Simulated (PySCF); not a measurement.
# CSeO (carbonyl selenide): TPSS/def2-TZVP

Aim: the vertical ionisation energy of CSeO (carbonyl selenide) at TPSS/def2-TZVP, from 2 runs. Input form: a Python script.

The calculation is run with PySCF 2.14.0.

2 further runs of the same task are left out: 2 set aside as unsound or not needed.

**Measured values to compare with.**

From NIST CCCBDB, for the gas: dipole moment 0.75 D.

The results are compared with them further down.

**1. The structure to begin with**

CSeO: 3 atoms, total charge 0, spin state singlet. SMILES: `O=C=[Se]`. The shape is that of a PBE0-D4/def2-TZVP optimisation.

Bond lengths: O1–C2 1.149 Å, C2–Se3 1.707 Å. Angles: O1–C2–Se3 180.0°.

**2. The energy at TPSS/def2-TZVP**

The input, input.py:

```python
from pyscf import gto, dft

mol = gto.Mole()
mol.atom = '''
O     -0.819960     0.994920    -0.346520
C     -0.114120     0.138480    -0.048230
Se     0.934090    -1.133390     0.394750
'''
mol.max_memory = 1860
mol.basis = 'def2-tzvp'
mol.verbose = 3
mol.build()

ks = dft.RKS(mol, xc='tpss')
ks.conv_tol = 1e-10
ks.grids.level = 5
ks.kernel()
if not ks.converged:
    ks = ks.newton().run(ks.mo_coeff, ks.mo_occ)

etot = ks.e_tot
print('Final energy', etot)
```

Run with:

```bash
$ OMP_NUM_THREADS=1 python input.py
```

What it wrote:

```text
converged SCF energy = -2514.89336832621
Final energy -2514.8933683262144
```

It took 29 s on 1 thread of Arm Neoverse V1, shared host; peak memory 0.6 GiB.

**3. The doublet cation at the same level**

The input, run.py:

```python
from pyscf import gto, dft

mol = gto.M(
    atom='O -0.819960 0.994920 -0.346520; C -0.114120 0.138480 -0.048230; Se 0.934090 -1.133390 0.394750',
    verbose=3,
    spin=1,
    charge=1,
    max_memory=1860,
    basis='def2-tzvp',
)

mf = dft.UKS(mol, xc='tpss')
mf.conv_tol = 1e-10
mf.grids.level = 5
mf.kernel()
if not mf.converged:
    mf = mf.newton().run(mf.mo_coeff, mf.mo_occ)

e_tot = mf.e_tot
print('Final energy', e_tot)
```

Run with:

```bash
$ OMP_NUM_THREADS=1 python run.py
```

What it wrote:

```text
WARN: HOMO -0.283378207525899 >= LUMO -0.283378207525902

converged SCF energy = -2514.50717586621  <S^2> = 0.75538511  2S+1 = 2.0053779
Final energy -2514.5071758662143
```

Wall time 61 s (1 thread of Arm Neoverse V1, shared host); peak memory 0.62 GiB.

**4. Summary of results**

At TPSS/def2-TZVP:

```
                                          quantity           value
                        singlet CSeO: total energy  -2514.89337 Eh
                       singlet CSeO: dipole moment          0.69 D
                         singlet CSeO: HOMO energy        -7.01 eV
                         singlet CSeO: LUMO energy        -1.84 eV
                       singlet CSeO: HOMO–LUMO gap         5.17 eV
                      doublet cation: total energy  -2514.50718 Eh
doublet cation: HOMO energy (highest over α and β)       -14.39 eV
 doublet cation: LUMO energy (lowest over α and β)       -13.98 eV
                              doublet cation: ⟨S²⟩           0.755
vertical ionisation energy (to the doublet cation)       10.509 eV
```

In words: Removing an electron at fixed nuclei costs 10.51 eV (242 kcal/mol). −ε(HOMO) before ionisation, 7.01 eV, is 3.50 eV below this ionisation energy. At TPSS/def2-TZVP: Experiment gives 0.75 D for the dipole moment (NIST CCCBDB), so the computed value is 0.06 D (8 %) too low.
